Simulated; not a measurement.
# Mg3Te: single points about a listed cell

Aim: see how energy, forces, stress and gap of Mg3Te answer to swapped elements, distortions that keep the symmetry. Nothing is relaxed unless a step says so.

Method: DFT PBEsol, scalar-relativistic, plane waves, PAW.

## (1) The structure to begin with

Symmetry: I4/mmm, No. 139, tetragonal system. The conventional cell has a = 4.279 Å, b = 4.279 Å, c = 10.565 Å, α = 90.00°, β = 90.00°, γ = 90.00°. Around Mg (site symmetry 4/mmm) lie 4 Te at 3.03 Å and 8 Mg at 3.40 Å. Around Mg (site symmetry -4m2) lie 8 Mg at 3.03 to 3.40 Å and 4 Te at 3.40 Å. Around Te (site symmetry 4/mmm) lie 12 Mg at 3.03 to 3.40 Å.

As a file:

```xyz
4
Lattice="-2.1394 2.1394 5.2825 2.1394 -2.1394 5.2825 2.1394 2.1394 -5.2825" Properties=species:S:1:pos:R:3 pbc="T T T"
Mg    0.0000    0.0000    5.2825
Mg    0.0000    2.1394    2.6412
Mg    2.1394    0.0000    2.6412
Te    0.0000    0.0000    0.0000
```

The structure comes from the Materials Project (structure only).

## (2) One element swapped, cell strained: Mg → Be, first probe

The change: Be takes all sites of Mg, and lengths are scaled by 0.856 as a first guess of the size; strain xx, yy, zz, yz, xz, xy = +2.8, +2.8, +8.8, +0.0, +0.0, +0.0 %.

input.yaml

```yaml
crystal:
  lattice:
    - [-1.8817764798, 1.8817764798, 4.9176516951]
    - [1.8817764798, -1.8817764798, 4.9176516951]
    - [1.8817764798, 1.8817764798, -4.9176516951]
  atoms:
    - { symbol: Be, position: [0.5, 0.5, 0.0] }
    - { symbol: Be, position: [0.75, 0.25, 0.5] }
    - { symbol: Be, position: [0.25, 0.75, 0.5] }
    - { symbol: Te, position: [0.0, 0.0, 0.0] }
basis:
  ecutwfc: 420
kpoints:
  mp_grid: { grid: [6, 6, 6] }
hamiltonian:
  xc: pbesol
scf:
  occupations: { method: gaussian, width: 0.1 }
output:
  forces: true
  stress: true
  eigenvalues: true
```

Standard output:

```text
Warning: RAYON_NUM_THREADS=1 ignored (pool sized by the plan → 1); use --threads N
basis.fft_grid_basis auto: the FFT boxes are laid along the combinations [[1, 0, 1], [0, 1, 1], [0, 0, 1]] of the cell's own vectors, 3.764, 3.764 and 5.592 Å long. The dense box has 27×27×40 points. Along the cell's own vectors, as sized, it would have 40×40×40, 2.19 times as many. Of the 16 symmetry operations that the crystal satisfies within crystal.symmetry.tolerance (time reversal apart; of a slab, those that keep its plane) the dense box along the cell's own vectors carries 16, and the one as laid loses 12 of those. basis.fft_grid_basis: typed keeps the cell's own vectors: state it where this run's energies or levels are differenced outside the engine with another run's, or held beside a run that keeps those vectors.
Engine: dft, aarch64-unknown-linux-gnu
Pseudopotentials: kind: paw
Pseudopotential: Be, paw, valence charge 2, recommended cutoff 420 eV (normal), Be.paw
Pseudopotential: Te, paw, valence charge 16, recommended cutoff 420 eV (normal), Te.paw
Functional definition: PBEsol
  exchange = pbesol_x
  correlation = pbesol_c
Crystal: 4 atoms, lattice volume = 69.655 Å³
Basis set: ecut = 420 eV, 1365 PW (Γ), FFT grids on a1+a3, a2+a3, a3, exchange–correlation on 54×54×80 points (8 copies of the dense FFT grid, shifted against one another)
Bands: 15, of which v1, the nominal top of the filled ones, is band 11 counted from 1 (10 counted from 0)
Symmetry: 16 space group operations
Space group: I4/mmm (ITA 139), of the structure as read, at distance tolerance 4.1e-5 Å
k-points: 30 of 216
Non-local potential: Be, projectors of the file, l = 0: 2, l = 1: 2, l = 2: 1
Non-local potential: Te, projectors of the file, l = 0: 2, l = 1: 2, l = 2: 2, l = 3: 2
PAW form: soft (Blöchl's): semilocal exchange-correlation on the pseudo side does not see the compensation charge
PAW frozen core: Be, regenerated for the run's functional, and the local potential with it (the file was generated under x = pbe(κ = 0.804, μ = 0.2195149727645171), c = pbe(β = 0.06672455060314922))
PAW frozen core: Te, regenerated for the run's functional, and the local potential with it (the file was generated under x = pbe(κ = 0.804, μ = 0.2195149727645171), c = pbe(β = 0.06672455060314922))
PAW one-centre angular grid: Be, 110 points (default); XC on 64 Gauss nodes
PAW one-centre angular grid: Te, 590 points (default); XC on 64 Gauss nodes
Initial density: superposition of atomic densities (neutral atoms: chi_scale 0, normalization atom), corrected by the library's trained network
Initial wavefunctions: pseudopotential atomic-orbital guess
Functional: x = pbesol(κ = 0.804, μ = 0.12345679012345678), c = pbesol(β = 0.046)
SCF iter   1: F=—  HF=-7168.804185 eV  |F-HF|=—  |Δ(HF+E_count)|=         —  Δρ=4.14e-3  dr2=1.84e-2  ethr=1.77e-3  ⟨swp⟩=7.1  Hψ=2529  notcnv=0
preconditioner: auto → Kerker (q_TF=auto, 2.251 Å⁻¹)  [metal: Δε(μ)=0.098 eV  Ē_g=7.142 eV  σ=0.100 eV  W_gap=0.50  n_scr=10 (ndim 8)  ℏωp=15.4 eV  f_vac=0.000  D(μ)=1.32/eV (n_scr^D=10)]
SCF iter   2: F=—  HF=-7168.800095 eV  |F-HF|=—  |Δ(HF+E_count)|=   4.09e-3  Δρ=2.40e-3  dr2=6.50e-3  ethr=8.38e-5  ⟨swp⟩=1.1  Hψ=693  notcnv=0
SCF iter   3: F=—  HF=-7168.798096 eV  |F-HF|=—  |Δ(HF+E_count)|=   2.00e-3  Δρ=3.84e-4  dr2=1.19e-4  ethr=2.95e-5  ⟨swp⟩=2.0  Hψ=567  notcnv=0
SCF iter   4: F=—  HF=-7168.798074 eV  |F-HF|=—  |Δ(HF+E_count)|=   2.20e-5  Δρ=1.23e-4  dr2=1.69e-5  ethr=5.41e-7  ⟨swp⟩=2.0  Hψ=773  notcnv=0
SCF iter   5: F=—  HF=-7168.798110 eV  |F-HF|=—  |Δ(HF+E_count)|=   3.57e-5  Δρ=4.18e-5  dr2=1.77e-6  ethr=7.70e-8  ⟨swp⟩=2.1  Hψ=736  notcnv=0
SCF iter   6: F=-7168.798109 eV  HF=-7168.798109 eV  |F-HF|=1.40e-8  |Δ(HF+E_count)|=   6.00e-7  Δρ=8.42e-6  dr2=4.90e-8  ethr=4.55e-10  ⟨swp⟩=4.5  Hψ=2418  notcnv=0
SCF 1 converged in 6 iterations: F = -7168.798109 eV  dr2 = 4.90e-8
SCF converged after 6 iterations
Free energy (F): -7168.798109 eV
Harris-Foulkes:  -7168.798109 eV  (|F-HF|=1.40e-8)
Internal energy: -7168.790849 eV  (E = F + TS)
E sigma→0 (E₀):  -7168.794479 eV
Entropy (-TS):   -0.007260 eV (-1.815 meV/atom)
Fermi energy:    7.363155 eV
--- Per-component energies (eV) ---
  E_band       = -276.425631
  E_kinetic    = 225.219235
  E_local      = -1620.044373  (includes V_loc(G=0)·N_el)
  E_nonlocal   = -294.898228
  E_hartree    = 977.545165
  E_xc         = -175.372487
  E_vxc        = -157.882809  (∫ρ·V_xc dr)
  E_paw        = -4755.836161  (= ΣΔE_a)
  E_vpaw       = -383.910025  (= ΣTr[D̂ρ^β])
  E_aug_tail   = -0.000177  (compensation charges beyond the density's cutoff)
  E_ewald      = -1525.807232
  E_core_change = 0.403409  (= ΣΔE_core)
  E_smearing   = -0.007260  (= −TS)
  E_closure    = -0.000000  (closes the sum)
  Σ components = -7168.798109   (vs F -7168.798109, Δ=0.00e0)
--- Forces (eV/Å), atoms counted from 1 ---
  atom   1  Be    -0.00000000     0.00000000     0.00000000
  atom   2  Be    -0.00000000    -0.00000000     0.00000000
  atom   3  Be     0.00000000    -0.00000000    -0.00000000
  atom   4  Te    -0.00000000    -0.00000000    -0.00000000
  max |Σ_I F_I| component: 4.86e-17 eV/Å
--- Stress (GPa, compression-positive) ---
      -12.065649      -0.000000       0.000000
       -0.000000     -12.065649       0.000000
        0.000000       0.000000      -9.399311
  P = ⅓ Tr σ = -11.1769 GPa (-111.769 kbar)
--- Band table (eV; the first three rows and the last of 30) ---
  k-point 0: bands = ["-30.3512", "-30.3304", "-30.3304", "-30.3129", "-30.3079", "-5.9645", "2.1073", "2.8285", "4.7027", "4.7027", "7.8481", "8.1349", "8.1349", "9.3816", "9.4986"]
  k-point 1: bands = ["-30.3499", "-30.3309", "-30.3309", "-30.3094", "-30.3093", "-5.5877", "2.4576", "2.5822", "3.4039", "4.3153", "6.2388", "7.1535", "9.8858", "10.2120", "11.3115"]
  k-point 2: bands = ["-30.3472", "-30.3320", "-30.3319", "-30.3119", "-30.3023", "-4.6432", "1.5092", "1.9019", "3.3680", "4.8696", "5.4937", "6.0750", "6.5905", "10.8502", "11.0764"]
  k-point 29: bands = ["-30.3511", "-30.3304", "-30.3304", "-30.3129", "-30.3079", "-5.7907", "-0.2332", "4.3054", "4.3054", "6.6538", "8.5817", "9.1572", "9.6322", "9.6322", "9.9621"]
```

Run time: 1.7 s. Hardware: 1 thread of an Arm CPU, shared host; peak memory 0.32 GiB.

## (3) One element swapped, cell strained: Mg → Be

Changes to input.yaml since step 2:

```diff
@@ -13,3 +13,3 @@
 kpoints:
-  mp_grid: { grid: [6, 6, 6] }
+  mp_grid: { grid: [16, 16, 16] }
 hamiltonian:
```

Standard output:

```text
Warning: RAYON_NUM_THREADS=1 ignored (pool sized by the plan → 1); use --threads N
basis.fft_grid_basis auto: the FFT boxes are laid along the combinations [[1, 0, 1], [0, 1, 1], [0, 0, 1]] of the cell's own vectors, 3.764, 3.764 and 5.592 Å long. The dense box has 27×27×40 points. Along the cell's own vectors, as sized, it would have 40×40×40, 2.19 times as many. Of the 16 symmetry operations that the crystal satisfies within crystal.symmetry.tolerance (time reversal apart; of a slab, those that keep its plane) the dense box along the cell's own vectors carries 16, and the one as laid loses 12 of those. basis.fft_grid_basis: typed keeps the cell's own vectors: state it where this run's energies or levels are differenced outside the engine with another run's, or held beside a run that keeps those vectors.
[... 7 set-up lines as earlier in the session ...]
Crystal: 4 atoms, lattice volume = 69.655 Å³
Basis set: ecut = 420 eV, 1365 PW (Γ), FFT grids on a1+a3, a2+a3, a3, exchange–correlation on 54×54×80 points (8 copies of the dense FFT grid, shifted against one another)
Bands: 15, of which v1, the nominal top of the filled ones, is band 11 counted from 1 (10 counted from 0)
[... 2 set-up lines as earlier in the session ...]
k-points: 349 of 4096
[... 10 set-up lines as earlier in the session ...]
SCF iter   1: F=—  HF=-7168.848758 eV  |F-HF|=—  |Δ(HF+E_count)|=         —  Δρ=3.45e-3  dr2=1.29e-2  ethr=1.77e-3  ⟨swp⟩=7.3  Hψ=29331  notcnv=0
preconditioner: auto → Kerker (q_TF=auto, 2.251 Å⁻¹)  [metal: Δε(μ)=0.004 eV  Ē_g=7.145 eV  σ=0.100 eV  W_gap=0.03  n_scr=10 (ndim 8)  ℏωp=15.4 eV  f_vac=0.000  D(μ)=1.72/eV (n_scr^D=10)]
SCF iter   2: F=—  HF=-7168.845989 eV  |F-HF|=—  |Δ(HF+E_count)|=   2.77e-3  Δρ=2.05e-3  dr2=5.05e-3  ethr=5.86e-5  ⟨swp⟩=1.1  Hψ=8048  notcnv=0  defer=1
SCF iter   3: F=—  HF=-7168.844532 eV  |F-HF|=—  |Δ(HF+E_count)|=   1.46e-3  Δρ=3.24e-4  dr2=7.95e-5  ethr=2.30e-5  ⟨swp⟩=2.3  Hψ=6757  notcnv=0  defer=1
SCF iter   4: F=—  HF=-7168.844562 eV  |F-HF|=—  |Δ(HF+E_count)|=   2.95e-5  Δρ=1.02e-4  dr2=9.01e-6  ethr=3.61e-7  ⟨swp⟩=2.2  Hψ=8842  notcnv=0  defer=1
SCF iter   5: F=—  HF=-7168.844556 eV  |F-HF|=—  |Δ(HF+E_count)|=   6.07e-6  Δρ=3.93e-5  dr2=1.47e-6  ethr=4.10e-8  ⟨swp⟩=2.0  Hψ=8502  notcnv=0  defer=1
SCF iter   6: F=-7168.844555 eV  HF=-7168.844555 eV  |F-HF|=1.69e-8  |Δ(HF+E_count)|=   4.59e-7  Δρ=7.38e-6  dr2=4.41e-8  ethr=4.55e-10  ⟨swp⟩=4.5  Hψ=28170  notcnv=0
SCF 1 converged in 6 iterations: F = -7168.844555 eV  dr2 = 4.41e-8
SCF converged after 6 iterations
Free energy (F): -7168.844555 eV
Harris-Foulkes:  -7168.844555 eV  (|F-HF|=1.69e-8)
Internal energy: -7168.836014 eV  (E = F + TS)
E sigma→0 (E₀):  -7168.840285 eV
Entropy (-TS):   -0.008541 eV (-2.135 meV/atom)
Fermi energy:    7.312054 eV
--- Per-component energies (eV) ---
  E_band       = -276.976584
  E_kinetic    = 225.025744
  E_local      = -1619.477656  (includes V_loc(G=0)·N_el)
  E_nonlocal   = -294.823829
  E_hartree    = 977.033990
  E_xc         = -175.327595
  E_vxc        = -157.825699  (∫ρ·V_xc dr)
  E_paw        = -4755.862667  (= ΣΔE_a)
  E_vpaw       = -383.939503  (= ΣTr[D̂ρ^β])
  E_aug_tail   = -0.000177  (compensation charges beyond the density's cutoff)
  E_ewald      = -1525.807232
  E_core_change = 0.403409  (= ΣΔE_core)
  E_smearing   = -0.008541  (= −TS)
  E_closure    = -0.000000  (closes the sum)
  Σ components = -7168.844555   (vs F -7168.844555, Δ=0.00e0)
--- Forces (eV/Å), atoms counted from 1 ---
  atom   1  Be    -0.00000000     0.00000000     0.00000000
  atom   2  Be    -0.00000000    -0.00000000    -0.00000000
  atom   3  Be     0.00000000     0.00000000     0.00000000
  atom   4  Te    -0.00000000    -0.00000000    -0.00000000
  max |Σ_I F_I| component: 6.94e-18 eV/Å
--- Stress (GPa, compression-positive) ---
      -12.217510      -0.000000       0.000000
       -0.000000     -12.217510      -0.000000
        0.000000      -0.000000      -9.755192
  P = ⅓ Tr σ = -11.3967 GPa (-113.967 kbar)
--- Band table (eV; the first three rows and the last of 349) ---
  k-point 0: bands = ["-30.3979", "-30.3759", "-30.3759", "-30.3543", "-30.3488", "-5.9775", "2.0976", "2.8198", "4.7026", "4.7026", "7.8631", "8.1279", "8.1279", "9.3840", "9.4988"]
  k-point 1: bands = ["-30.3977", "-30.3760", "-30.3760", "-30.3538", "-30.3490", "-5.9232", "2.1673", "2.7875", "4.4449", "4.5483", "7.5688", "7.9258", "8.2479", "9.7473", "10.1162"]
  k-point 2: bands = ["-30.3971", "-30.3763", "-30.3763", "-30.3523", "-30.3496", "-5.7631", "2.3707", "2.6419", "3.8540", "4.3358", "6.7362", "7.4783", "9.1918", "10.6250", "11.0639"]
  k-point 348: bands = ["-30.3978", "-30.3759", "-30.3759", "-30.3544", "-30.3488", "-5.8041", "-0.2414", "4.3043", "4.3043", "6.6607", "8.5631", "9.1585", "9.6263", "9.6263", "9.9607"]
```

Run time: 16 s. Hardware: 1 thread of an Arm CPU, shared host; peak memory 0.56 GiB.

## (4) A distortion that keeps the symmetry

What differs from the listed cell: strain xx, yy, zz, yz, xz, xy = +0.6, +0.6, +3.6, +0.0, +0.0, +0.0 %.

input.yaml

```yaml
crystal:
  lattice:
    - [-2.1514259904, 2.1514259904, 5.4707558723]
    - [2.1514259904, -2.1514259904, 5.4707558723]
    - [2.1514259904, 2.1514259904, -5.4707558723]
  atoms:
    - { symbol: Mg, position: [0.5, 0.5, 0.0] }
    - { symbol: Mg, position: [0.75, 0.25, 0.5] }
    - { symbol: Mg, position: [0.25, 0.75, 0.5] }
    - { symbol: Te, position: [0.0, 0.0, 0.0] }
basis:
  ecutwfc: 420
kpoints:
  mp_grid: { grid: [14, 14, 14] }
hamiltonian:
  xc: pbesol
scf:
  occupations: { method: gaussian, width: 0.1 }
output:
  forces: true
  stress: true
  eigenvalues: true
  populations: true
```

Standard output:

```text
Warning: RAYON_NUM_THREADS=1 ignored (pool sized by the plan → 1); use --threads N
basis.fft_grid_basis auto: the FFT boxes are laid along the combinations [[1, 0, 1], [0, 1, 1], [0, 0, 1]] of the cell's own vectors, 4.303, 4.303 and 6.260 Å long. The dense box has 30×30×45 points. Along the cell's own vectors, as sized, it would have 45×45×45, 2.25 times as many. Of the 16 symmetry operations that the crystal satisfies within crystal.symmetry.tolerance (time reversal apart; of a slab, those that keep its plane) the dense box along the cell's own vectors carries 16, and the one as laid loses 12 of those. basis.fft_grid_basis: typed keeps the cell's own vectors: state it where this run's energies or levels are differenced outside the engine with another run's, or held beside a run that keeps those vectors.
[... 2 set-up lines as earlier in the session ...]
Pseudopotential: Mg, paw, valence charge 10, recommended cutoff 420 eV (normal), Mg.paw
[... 4 set-up lines as earlier in the session ...]
Crystal: 4 atoms, lattice volume = 101.289 Å³
Basis set: ecut = 420 eV, 1979 PW (Γ), FFT grids on a1+a3, a2+a3, a3, exchange–correlation on 60×60×90 points (8 copies of the dense FFT grid, shifted against one another)
Bands: 28, of which v1, the nominal top of the filled ones, is band 23 counted from 1 (22 counted from 0)
[... 1 set-up line as earlier in the session ...]
Space group: I4/mmm (ITA 139), of the structure as read, at distance tolerance 4.7e-5 Å
k-points: 244 of 2744
Non-local potential: Mg, projectors of the file, l = 0: 3, l = 1: 2, l = 2: 1
[... 2 set-up lines as earlier in the session ...]
PAW frozen core: Mg, regenerated for the run's functional, and the local potential with it (the file was generated under x = pbe(κ = 0.804, μ = 0.2195149727645171), c = pbe(β = 0.06672455060314922))
[... 1 set-up line as earlier in the session ...]
PAW one-centre angular grid: Mg, 110 points (default); XC on 64 Gauss nodes
[... 4 set-up lines as earlier in the session ...]
SCF iter   1: F=—  HF=-12638.342776 eV  |F-HF|=—  |Δ(HF+E_count)|=         —  Δρ=2.77e-3  dr2=9.20e-3  ethr=1.77e-3  ⟨swp⟩=6.5  Hψ=31001  notcnv=0
preconditioner: auto → Kerker (q_TF=auto, 2.392 Å⁻¹)  [metal: Δε(μ)=0.003 eV  Ē_g=6.936 eV  σ=0.100 eV  W_gap=0.02  n_scr=32 (ndim 8)  ℏωp=12.8 eV  f_vac=0.000  D(μ)=2.49/eV (n_scr^D=14)]
SCF iter   2: F=—  HF=-12638.339081 eV  |F-HF|=—  |Δ(HF+E_count)|=   3.69e-3  Δρ=1.51e-3  dr2=3.52e-3  ethr=2.00e-5  ⟨swp⟩=2.2  Hψ=11836  notcnv=0
SCF iter   3: F=—  HF=-12638.337972 eV  |F-HF|=—  |Δ(HF+E_count)|=   1.11e-3  Δρ=3.56e-4  dr2=3.26e-4  ethr=7.65e-6  ⟨swp⟩=2.3  Hψ=9375  notcnv=0
SCF iter   4: F=—  HF=-12638.337892 eV  |F-HF|=—  |Δ(HF+E_count)|=   8.04e-5  Δρ=1.25e-4  dr2=2.73e-5  ethr=7.08e-7  ⟨swp⟩=2.0  Hψ=8074  notcnv=0
SCF iter   5: F=—  HF=-12638.337897 eV  |F-HF|=—  |Δ(HF+E_count)|=   5.11e-6  Δρ=5.08e-5  dr2=5.42e-6  ethr=5.93e-8  ⟨swp⟩=2.0  Hψ=9192  notcnv=0
SCF iter   6: F=—  HF=-12638.337895 eV  |F-HF|=—  |Δ(HF+E_count)|=   1.61e-6  Δρ=1.09e-5  dr2=1.51e-7  ethr=1.18e-8  ⟨swp⟩=2.0  Hψ=8120  notcnv=0
SCF iter   7: F=-12638.337895 eV  HF=-12638.337895 eV  |F-HF|=1.85e-8  |Δ(HF+E_count)|=   2.60e-8  Δρ=4.12e-6  dr2=2.08e-8  ethr=2.17e-10  ⟨swp⟩=8.5  Hψ=30846  notcnv=0
SCF 1 converged in 7 iterations: F = -12638.337895 eV  dr2 = 2.08e-8
SCF converged after 7 iterations
Free energy (F): -12638.337895 eV
Harris-Foulkes:  -12638.337895 eV  (|F-HF|=1.85e-8)
Internal energy: -12638.325699 eV  (E = F + TS)
E sigma→0 (E₀):  -12638.331797 eV
Entropy (-TS):   -0.012196 eV (-3.049 meV/atom)
Fermi energy:    7.104149 eV
--- Per-component energies (eV) ---
  E_band       = -1331.224360
  E_kinetic    = 405.167744
  E_local      = -6079.941591  (includes V_loc(G=0)·N_el)
  E_nonlocal   = -18.143206
  E_hartree    = 2519.767241
  E_xc         = -207.588006
  E_vxc        = -213.383828  (∫ρ·V_xc dr)
  E_paw        = -5430.268050  (= ΣΔE_a)
  E_vpaw       = -464.461755  (= ΣTr[D̂ρ^β])
  E_aug_tail   = -0.000197  (compensation charges beyond the density's cutoff)
  E_ewald      = -3827.871037
  E_core_change = 0.551402  (= ΣΔE_core)
  E_smearing   = -0.012196  (= −TS)
  E_closure    = 0.000000  (closes the sum)
  Σ components = -12638.337895   (vs F -12638.337895, Δ=0.00e0)
--- Forces (eV/Å), atoms counted from 1 ---
  atom   1  Mg    -0.00000000     0.00000000     0.00000000
  atom   2  Mg     0.00000000    -0.00000000     0.00000000
  atom   3  Mg     0.00000000    -0.00000000     0.00000000
  atom   4  Te     0.00000000     0.00000000     0.00000000
  max |Σ_I F_I| component: 5.20e-17 eV/Å
--- Stress (GPa, compression-positive) ---
       -2.488875       0.000000      -0.000000
        0.000000      -2.488875       0.000000
        0.000000      -0.000000      -2.056101
  P = ⅓ Tr σ = -2.3446 GPa (-23.446 kbar)
--- Band table (eV; the first three rows and the last of 244) ---
  k-point 0: bands = ["-69.3157", "-68.9447", "-68.9409", "-36.2650", "-36.2650", "-36.2393", "-35.9007", "-35.8956", "-35.8919", "-35.8919", "-35.8666", "-35.8666", "-30.0415", "-30.0363", "-30.0208", "-30.0199", "-30.0199", "-4.9638", "2.7645", "3.0430", "4.6226", "4.6226", "7.2953", "8.4297", "8.7793", "8.7793", "9.0238", "10.6416"]
  k-point 1: bands = ["-69.3157", "-68.9446", "-68.9410", "-36.2650", "-36.2650", "-36.2393", "-35.9006", "-35.8957", "-35.8920", "-35.8905", "-35.8680", "-35.8665", "-30.0415", "-30.0362", "-30.0208", "-30.0199", "-30.0199", "-4.9249", "2.7144", "3.0951", "4.4374", "4.5181", "7.6650", "7.6830", "8.3408", "9.3356", "9.6813", "11.2125"]
  k-point 2: bands = ["-69.3157", "-68.9444", "-68.9413", "-36.2651", "-36.2650", "-36.2392", "-35.9002", "-35.8961", "-35.8924", "-35.8867", "-35.8719", "-35.8662", "-30.0415", "-30.0359", "-30.0206", "-30.0200", "-30.0200", "-4.8145", "2.5436", "3.2414", "4.0086", "4.4542", "6.9266", "7.6090", "8.5692", "10.1276", "10.5484", "10.7750"]
  k-point 243: bands = ["-69.3157", "-68.9447", "-68.9409", "-36.2650", "-36.2650", "-36.2392", "-35.9008", "-35.8956", "-35.8919", "-35.8919", "-35.8666", "-35.8666", "-30.0415", "-30.0363", "-30.0208", "-30.0199", "-30.0199", "-4.8691", "0.9042", "4.4584", "4.4584", "5.6610", "7.2999", "8.4138", "10.1838", "10.2080", "10.2080", "11.8867"]
--- Löwdin populations: 4 sites ---
  site symbol       q [e]
     0     Mg      9.0394
     1     Mg      9.3435
     2     Mg      9.3435
     3     Te     17.1120
  spilling = 0.025253 (of n_electrons = 46.000000)
```

Run time: 33 s. Hardware: 1 thread of an Arm CPU, shared host; peak memory 0.66 GiB.

Per atom:

```tsv
atom	Löwdin electrons
Mg1	9.04
Mg2	9.34
Mg3	9.34
Te4	17.11
```

The Löwdin counts miss 1.16 of the 46 electrons, which the atomic orbitals do not span, so they are no charges.

## (5) All points side by side

| step | case | energy (meV/atom) | pressure (GPa) | largest force (eV/Å) | gap on the mesh (eV) |
| --- | --- | --- | --- | --- | --- |
| 3 | one element swapped, cell strained: Mg → Be | n/a | -11.4 | 0.00 | 0.00 |
| 4 | a distortion that keeps the symmetry | +0.0 | -2.3 | 0.00 | 0.00 |

Energies are counted from step 4, with the smearing taken to zero. Other atoms or functionals have another zero of energy (n/a). A gap of 0.00 means none on the mesh at this level.

In words: Spin-orbit coupling is left out for Te.
